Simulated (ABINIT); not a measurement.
Si, 4 atoms in the cell. It takes space group P6_3/mmc (No. 194, hexagonal). Conventional cell: a = 3.831 Å, b = 3.831 Å, c = 6.333 Å, α = 90.00°, β = 90.00°, γ = 120.00°. Si (site symmetry 3m) has 4 Si at 2.35 to 2.37 Å as nearest neighbours. This isn't the form of Si at room conditions, which is diamond.

```yaml
Program: ABINIT 10.8.3 (patched build)
Task: relaxation of cell and atoms
Functional: r2SCAN
Potentials_or_basis: JTH PAW PBE v2.0
Cutoff: 490 eV
k_mesh: 8 × 8 × 4
Occupations: fermi-dirac, width 0.05 eV
Spin: no spin polarisation
Cell_freedom_optcell: 2
Cutoff_smearing_ecutsm_Ha: 0.5
Optimiser_ionmov: 2
Force_stop_Ha/bohr: 0.0002
Fine-grid_cutoff: 979.61 eV
```

Potentials or basis: JTH PAW PBE v2.0.

Run with:

```console
$ mpirun --bind-to none -np 4 abinit run.abi > log 2>&1
```

Hardware: 4 MPI ranks on AMD EPYC 9R45 96-Core Processor (Zen 5), on a shared host.

Q: How long does it take, and how much memory?

A: Wall time 78 s on 4 MPI ranks on AMD EPYC 9R45 96-Core Processor (Zen 5), on a shared host, peak memory 0.6 GiB a rank. Counts: scf iterations 54, mpi ranks 4, k points 30, bands 12, plane waves 2517, ion steps 3.
